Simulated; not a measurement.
# SiO2: further runs on the relaxed cell

Aim: for SiO2, compare with the cell as listed and compute the optical spectrum.

Program: an electronic-structure code. Level of theory: DFT LDA, scalar-relativistic, plane waves, PAW. These are calculated values, not measurements.

### Step 1. The starting structure

Symmetry: Pnnm, No. 58, orthorhombic system. Conventional cell: a = 4.925 Å, b = 8.737 Å, c = 8.575 Å, α = 90.00°, β = 90.00°, γ = 90.00°. Si (site symmetry 1) is surrounded by 4 O at 1.60 to 1.61 Å. O (site symmetry m) is surrounded by 2 Si at 1.60 Å. O (site symmetry 2) has 2 Si at 1.61 Å in its first shell of neighbours. Around O (site symmetry 1) lie 2 Si at 1.61 Å.

Coordinates:

```cif
data_structure
_symmetry_space_group_name_H-M 'P 1'
_symmetry_Int_Tables_number 1
_cell_length_a 4.9250
_cell_length_b 8.7368
_cell_length_c 8.5751
_cell_angle_alpha 90.000
_cell_angle_beta 90.000
_cell_angle_gamma 90.000
_cell_volume 368.98
loop_
_atom_site_label
_atom_site_type_symbol
_atom_site_fract_x
_atom_site_fract_y
_atom_site_fract_z
_atom_site_occupancy
Si1 Si 0.93242 0.17183 0.18348 1
Si2 Si 0.06758 0.82817 0.18348 1
Si3 Si 0.43242 0.32817 0.31652 1
Si4 Si 0.93242 0.17183 0.81652 1
Si5 Si 0.06758 0.82817 0.81652 1
Si6 Si 0.43242 0.32817 0.68348 1
Si7 Si 0.56758 0.67183 0.31652 1
Si8 Si 0.56758 0.67183 0.68348 1
O1 O 0.01266 0.81043 0.00000 1
O2 O 0.50000 0.50000 0.26218 1
O3 O 0.51266 0.68957 0.50000 1
O4 O 0.98734 0.18957 0.00000 1
O5 O 0.11991 0.29059 0.72190 1
O6 O 0.88009 0.70941 0.72190 1
O7 O 0.00000 0.00000 0.76218 1
O8 O 0.61991 0.20941 0.22190 1
O9 O 0.38009 0.79059 0.22190 1
O10 O 0.50000 0.50000 0.73782 1
O11 O 0.38009 0.79059 0.77810 1
O12 O 0.11991 0.29059 0.27810 1
O13 O 0.61991 0.20941 0.77810 1
O14 O 0.48734 0.31043 0.50000 1
O15 O 0.00000 0.00000 0.23782 1
O16 O 0.88009 0.70941 0.27810 1
```

It goes back to an entry of the Materials Project, which need not be the stable form.

It is the result of an earlier relaxation at this level (volume 15.37 Å³/atom; gap on the mesh: 5.56 eV).

### Step 2. The cell as listed, for comparison

input.yaml

```yaml
crystal:
  lattice:
    - [4.95800694, 0.0, 0.0]
    - [0.0, 8.74132278, 0.0]
    - [0.0, 0.0, 8.67864274]
  atoms:
    - { symbol: Si, position: [0.93371437, 0.17405478, 0.18125693] }
    - { symbol: Si, position: [0.06628563, 0.82594522, 0.18125693] }
    - { symbol: Si, position: [0.43371437, 0.32594522, 0.31874307] }
    - { symbol: Si, position: [0.93371437, 0.17405478, 0.81874307] }
    - { symbol: Si, position: [0.06628563, 0.82594522, 0.81874307] }
    - { symbol: Si, position: [0.43371437, 0.32594522, 0.68125693] }
    - { symbol: Si, position: [0.56628563, 0.67405478, 0.31874307] }
    - { symbol: Si, position: [0.56628563, 0.67405478, 0.68125693] }
    - { symbol: O, position: [0.01355129, 0.8012656, 0.0] }
    - { symbol: O, position: [0.5, 0.5, 0.27156622] }
    - { symbol: O, position: [0.51355129, 0.6987344, 0.5] }
    - { symbol: O, position: [0.98644871, 0.1987344, 0.0] }
    - { symbol: O, position: [0.12317522, 0.28894736, 0.72160604] }
    - { symbol: O, position: [0.87682478, 0.71105264, 0.72160604] }
    - { symbol: O, position: [0.0, 0.0, 0.77156622] }
    - { symbol: O, position: [0.62317522, 0.21105264, 0.22160604] }
    - { symbol: O, position: [0.37682478, 0.78894736, 0.22160604] }
    - { symbol: O, position: [0.5, 0.5, 0.72843378] }
    - { symbol: O, position: [0.37682478, 0.78894736, 0.77839396] }
    - { symbol: O, position: [0.12317522, 0.28894736, 0.27839396] }
    - { symbol: O, position: [0.62317522, 0.21105264, 0.77839396] }
    - { symbol: O, position: [0.48644871, 0.3012656, 0.5] }
    - { symbol: O, position: [0.0, 0.0, 0.22843378] }
    - { symbol: O, position: [0.87682478, 0.71105264, 0.27839396] }
basis:
  ecutwfc: 420
kpoints:
  mp_grid: { grid: [6, 4, 4] }
hamiltonian:
  xc: lda
scf:
  occupations: { method: gaussian, width: 0.02 }
output:
  forces: true
  stress: true
  eigenvalues: true
  populations: true
```

The run is started by

```sh
> dft run input.yaml --threads 4 --pin off --max-ram 10240MiB --backend cpu --events-out ev --progress --plain --runs-dir out
```

The log of the run, cut to the lines that bear on the results:

```text
[...]
SCF converged after 8 iterations
Free energy (F): -13781.383057 eV
[...]
E sigma→0 (E₀):  -13781.383057 eV
Fermi energy:    3.040132 eV
[...]
--- Forces (eV/Å), atoms counted from 1 ---
  atom   1  Si     0.02914567     0.00018211    -0.02115777
  atom   2  Si    -0.02914567    -0.00018211    -0.02115777
  atom   3  Si     0.02914567    -0.00018211     0.02115777
  atom   4  Si     0.02914567     0.00018211     0.02115777
  atom   5  Si    -0.02914567    -0.00018211     0.02115777
  atom   6  Si     0.02914567    -0.00018211    -0.02115777
  atom   7  Si    -0.02914567     0.00018211     0.02115777
  atom   8  Si    -0.02914567     0.00018211    -0.02115777
[...]
--- Stress (GPa, compression-positive) ---
       -1.449609       0.000000      -0.000000
        0.000000      -1.343082      -0.000000
       -0.000000      -0.000000      -1.354321
  P = ⅓ Tr σ = -1.3823 GPa (-13.823 kbar)
--- Band table (eV; the first three rows and the last of 36) ---
[...]
--- Löwdin populations: 24 sites ---
  site symbol       q [e]
     0     Si      2.2274
     1     Si      2.2274
     2     Si      2.2274
     3     Si      2.2274
     4     Si      2.2274
     5     Si      2.2274
     6     Si      2.2274
     7     Si      2.2274
     8      O      6.7776
     9      O      6.7739
    10      O      6.7776
    11      O      6.7776
    12      O      6.7729
    13      O      6.7729
    14      O      6.7739
    15      O      6.7729
    16      O      6.7729
    17      O      6.7739
    18      O      6.7729
    19      O      6.7729
    20      O      6.7729
    21      O      6.7776
    22      O      6.7739
    23      O      6.7729
  spilling = 0.014000 (of n_electrons = 128.000000)
```

Wall time 47 s (4 threads of Intel Xeon at 2.50GHz (Skylake/Cascade Lake), shared host); peak memory 1.5 GiB.

By site:

```
atom  Löwdin electrons
 Si1              2.23
 Si2              2.23
 Si3              2.23
 Si4              2.23
 Si5              2.23
 Si6              2.23
 Si7              2.23
 Si8              2.23
  O9              6.78
 O10              6.77
 O11              6.78
 O12              6.78
 O13              6.77
 O14              6.77
 O15              6.77
 O16              6.77
 O17              6.77
 O18              6.77
 O19              6.77
 O20              6.77
 O21              6.77
 O22              6.78
 O23              6.77
 O24              6.77
```

The Löwdin counts miss 1.79 of the 128 electrons, which the atomic orbitals do not span, so they are no charges.

### Step 3. Atoms relaxed in the listed cell

input.yaml, as its differences from that of step 2:

```diff
@@ -42,2 +42,5 @@
   eigenvalues: true
-  populations: true
+relax:
+  adjacent_minimum: "off"
+  f_tol: 0.01
+  max_steps: 40
```

The run is started by

```sh
> dft run input.yaml --threads 4 --pin off --max-ram 10240MiB --backend cpu --events-out ev --progress --plain --runs-dir out
```

The log of the run, cut to the lines that bear on the results:

```text
[...]
relax step   5: F+E_penalty+E_count = -13781.39486644 eV  Δ(F+E_penalty+E_count) = -1.333e-6 eV  max|allowed force component| = 2.893e-3 eV/Å  Δτ_max = 0.0000 Å  (4 SCF iters, accepted)
SCF converged after 4 iterations
Free energy (F): -13781.394866 eV
[...]
E sigma→0 (E₀):  -13781.394866 eV
Fermi energy:    3.051112 eV
[...]
--- Forces (eV/Å), atoms counted from 1 ---
  atom   1  Si    -0.00269124    -0.00113662     0.00070739
  atom   2  Si     0.00269124     0.00113662     0.00070739
  atom   3  Si    -0.00269124     0.00113662    -0.00070739
  atom   4  Si    -0.00269124    -0.00113662    -0.00070739
  atom   5  Si     0.00269124     0.00113662    -0.00070739
  atom   6  Si    -0.00269124     0.00113662     0.00070739
  atom   7  Si     0.00269124    -0.00113662    -0.00070739
  atom   8  Si     0.00269124    -0.00113662     0.00070739
[...]
    - { symbol: O, position: [0.12803845153202192, 0.2878664281041973, 0.7230064923650849] }
    - { symbol: O, position: [0.8719615484679782, 0.7121335718958027, 0.7230064923650849] }
    - { symbol: O, position: [4.3735403584792253e-20, -1.9027822996663043e-20, 0.7714835274367218] }
    - { symbol: O, position: [0.628038451532022, 0.21213357189580262, 0.22300649236508496] }
    - { symbol: O, position: [0.3719615484679781, 0.7878664281041972, 0.22300649236508496] }
    - { symbol: O, position: [0.5, 0.49999999999999994, 0.7285164725632783] }
    - { symbol: O, position: [0.3719615484679781, 0.7878664281041972, 0.7769935076349151] }
    - { symbol: O, position: [0.12803845153202192, 0.2878664281041973, 0.27699350763491504] }
    - { symbol: O, position: [0.628038451532022, 0.21213357189580262, 0.7769935076349151] }
    - { symbol: O, position: [0.486608156394096, 0.3023544574889363, 0.5] }
    - { symbol: O, position: [4.3735403584792253e-20, -9.91293497329767e-21, 0.22851647256327826] }
    - { symbol: O, position: [0.8719615484679782, 0.7121335718958027, 0.27699350763491504] }
```

Wall time 3.6 min (4 threads of Intel Xeon at 2.50GHz (Skylake/Cascade Lake), shared host); peak memory 1.5 GiB.

### Step 4. Dielectric function, independent particles

input.yaml

```yaml
crystal:
  lattice:
    - [4.9250331706, 0.0, 0.0]
    - [0.0, 8.7368390117, 0.0]
    - [0.0, 0.0, 8.5751231425]
  atoms:
    - { symbol: Si, position: [0.932415196, 0.1718324129, 0.1834776664] }
    - { symbol: Si, position: [0.067584804, 0.8281675871, 0.1834776664] }
    - { symbol: Si, position: [0.432415196, 0.3281675871, 0.3165223336] }
    - { symbol: Si, position: [0.932415196, 0.1718324129, 0.8165223336] }
    - { symbol: Si, position: [0.067584804, 0.8281675871, 0.8165223336] }
    - { symbol: Si, position: [0.432415196, 0.3281675871, 0.6834776664] }
    - { symbol: Si, position: [0.567584804, 0.6718324129, 0.3165223336] }
    - { symbol: Si, position: [0.567584804, 0.6718324129, 0.6834776664] }
    - { symbol: O, position: [0.012655735, 0.8104269769, 0.0] }
    - { symbol: O, position: [0.5, 0.5, 0.2621774317] }
    - { symbol: O, position: [0.512655735, 0.6895730231, 0.5] }
    - { symbol: O, position: [0.987344265, 0.1895730231, 0.0] }
    - { symbol: O, position: [0.1199093766, 0.2905935517, 0.7218979543] }
    - { symbol: O, position: [0.8800906234, 0.7094064483, 0.7218979543] }
    - { symbol: O, position: [0.0, 0.0, 0.7621774317] }
    - { symbol: O, position: [0.6199093766, 0.2094064483, 0.2218979543] }
    - { symbol: O, position: [0.3800906234, 0.7905935517, 0.2218979543] }
    - { symbol: O, position: [0.5, 0.5, 0.7378225683] }
    - { symbol: O, position: [0.3800906234, 0.7905935517, 0.7781020457] }
    - { symbol: O, position: [0.1199093766, 0.2905935517, 0.2781020457] }
    - { symbol: O, position: [0.6199093766, 0.2094064483, 0.7781020457] }
    - { symbol: O, position: [0.487344265, 0.3104269769, 0.5] }
    - { symbol: O, position: [0.0, 0.0, 0.2378225683] }
    - { symbol: O, position: [0.8800906234, 0.7094064483, 0.2781020457] }
basis:
  ecutwfc: 420
kpoints:
  mp_grid: { grid: [6, 4, 4] }
hamiltonian:
  xc: lda
scf:
  occupations: { method: gaussian, width: 0.02 }
  n_extra_bands: 96
output:
  forces: false
  stress: false
  eigenvalues: true
  optics: { e_range: [0, 14], sigma: 0.1, nscf_kmesh: { grid: [9, 6, 6] } }
checkpoint:
  read: start.run
  write: ck
  compress: false
  write_wavefunctions: false
  write_every: 100000
```

The run is started by

```sh
> dft run input.yaml --threads 4 --pin off --max-ram 10240MiB --backend cpu --events-out ev --progress --plain --runs-dir out
```

The log of the run:

```text
Warning: RAYON_NUM_THREADS=4 ignored (pool sized by the plan → 4); use --threads N
scf.n_extra_bands = 96 over 64 filled bands (N_el = 128.0): the run solves 160 bands
Engine: dft, x86_64-unknown-linux-gnu
Pseudopotentials: kind: paw
Pseudopotential: Si, paw, valence charge 4, recommended cutoff 420 eV (normal), Si.paw
Pseudopotential: O, paw, valence charge 6, recommended cutoff 420 eV (normal), O.paw
Functional definition: SPW92
  exchange = slater_x
  correlation = pw_c
Crystal: 24 atoms, lattice volume = 368.981 Å³
Basis set: ecut = 420 eV, 7213 PW (Γ)
Bands: 160, of which v1, the nominal top of the filled ones, is band 64 counted from 1 (63 counted from 0)
Symmetry: 8 space group operations
Space group: Pnnm (ITA 58), of the structure as read, at distance tolerance 7.2e-5 Å
k-points: 36 of 96
Non-local potential: Si, projectors of the file, l = 0: 2, l = 1: 2, l = 2: 2
Non-local potential: O, projectors of the file, l = 0: 2, l = 1: 2, l = 2: 1
PAW form: soft (Blöchl's): semilocal exchange-correlation on the pseudo side does not see the compensation charge
PAW frozen core: Si, regenerated for the run's functional, and the local potential with it (the file was generated under x = pbe(κ = 0.804, μ = 0.2195149727645171), c = pbe(β = 0.06672455060314922))
PAW frozen core: O, regenerated for the run's functional, and the local potential with it (the file was generated under x = pbe(κ = 0.804, μ = 0.2195149727645171), c = pbe(β = 0.06672455060314922))
PAW one-centre angular grid: Si, 110 points (default); XC on 64 Gauss nodes
PAW one-centre angular grid: O, 110 points (default); XC on 64 Gauss nodes
Initial density: read from a saved state, or passed on in memory by an earlier SCF of this step, an earlier step, the calling program or the single point that the run made first
Stability of the state it starts from, as read at its close in the unpolarized treatment: not read negative (Ritz values of 1 − χ₀K, real part plus size of imaginary part, from 1.0 to 1.1, by its mixing steps under the symmetry group of the SCF that read it)
Initial wavefunctions: pseudopotential atomic-orbital guess
Functional: x = slater, c = lda
iter 1 solved again at ethr=1.42e-7 eV; its pass at ethr=3.10e-3 eV (dr2=1.82e-4 eV) is discarded
SCF iter   1: F=—  HF=-13781.402916 eV  |F-HF|=—  |Δ(HF+E_count)|=         —  Δρ=3.74e-6  dr2=7.98e-8  ethr=1.42e-7  ⟨swp⟩=10.3  Hψ=51254  notcnv=0  defer=1
eigensolver tolerance schedule: the retry pair's looser diagonalisation over-reported the residual by 2272.79 of it (diagonalisation noise at 0.12 of the residual, at the tolerance the schedule requests for it); recorded, not acted on — ethr = c·dr2/N_el stays at c = 1.0e-1
preconditioner: auto → Resta (q_TF=auto, 2.287 Å⁻¹)  ε∞=2.0  [insulator: Δε(μ)=5.558 eV  Ē_g=22.184 eV  σ=0.020 eV  W_gap=1.00  n_scr=74 (ndim 8)  ℏωp=21.9 eV  f_vac=0.264  D(μ)=0.00/eV (n_scr^D=0)  ε∞_Penn≈2.0]
SCF iter   2: F=—  HF=-13781.402851 eV  |F-HF|=—  |Δ(HF+E_count)|=   6.54e-5  Δρ=2.36e-6  dr2=3.35e-8  ethr=6.24e-11  ⟨swp⟩=2.5  Hψ=8780  notcnv=0
SCF iter   3: F=—  HF=-13781.402851 eV  |F-HF|=—  |Δ(HF+E_count)|=   9.58e-8  Δρ=2.58e-6  dr2=1.91e-8  ethr=2.62e-11  ⟨swp⟩=2.0  Hψ=5382  notcnv=0
SCF iter   4: F=—  HF=-13781.402851 eV  |F-HF|=—  |Δ(HF+E_count)|=   1.09e-9  Δρ=4.56e-7  dr2=3.76e-10  ethr=1.49e-11  ⟨swp⟩=2.1  Hψ=5557  notcnv=0
SCF iter   5: F=—  HF=-13781.402851 eV  |F-HF|=—  |Δ(HF+E_count)|=  7.09e-11  Δρ=1.33e-7  dr2=6.11e-11  ethr=1.00e-12  ⟨swp⟩=1.8  Hψ=5052  notcnv=0
SCF iter   6: F=—  HF=-13781.402851 eV  |F-HF|=—  |Δ(HF+E_count)|=  3.27e-11  Δρ=1.12e-7  dr2=2.75e-11  ethr=1.00e-12  ⟨swp⟩=1.0  Hψ=3404  notcnv=0
SCF iter   7: F=-13781.402851 eV  HF=-13781.402851 eV  |F-HF|=3.64e-12  |Δ(HF+E_count)|=    0.00e0  Δρ=4.44e-8  dr2=4.46e-12  ethr=1.00e-12  ⟨swp⟩=7.2  Hψ=24040  notcnv=0
SCF 1 converged in 7 iterations: F = -13781.402851 eV  dr2 = 4.46e-12
NSCF: frozen V_eff on 80 k-points
Optics k sum: 0 of 80 k-points
[...]
```

Run time: 12 min. Hardware: 4 threads of Intel Xeon at 2.50GHz (Skylake/Cascade Lake), shared host.

start.run is the saved state of the run that this one goes on from.

It was stopped at the time limit.

### Step 5. Results

| quantity | value |
| --- | --- |
| listed cell | 0.8 meV/atom above the relaxed cell, -1.4 GPa, gap 5.49 eV |
| listed cell, atoms relaxed | 0.3 meV/atom above the relaxed cell, -0.2 GPa, gap 5.52 eV |

What this shows: Held at the listed cell, the crystal is under -0.2 GPa and lies 0.3 meV/atom higher.

These are semilocal Kohn-Sham gaps, which aren't the measured quantity. Such gaps usually fall short of the measured ones.
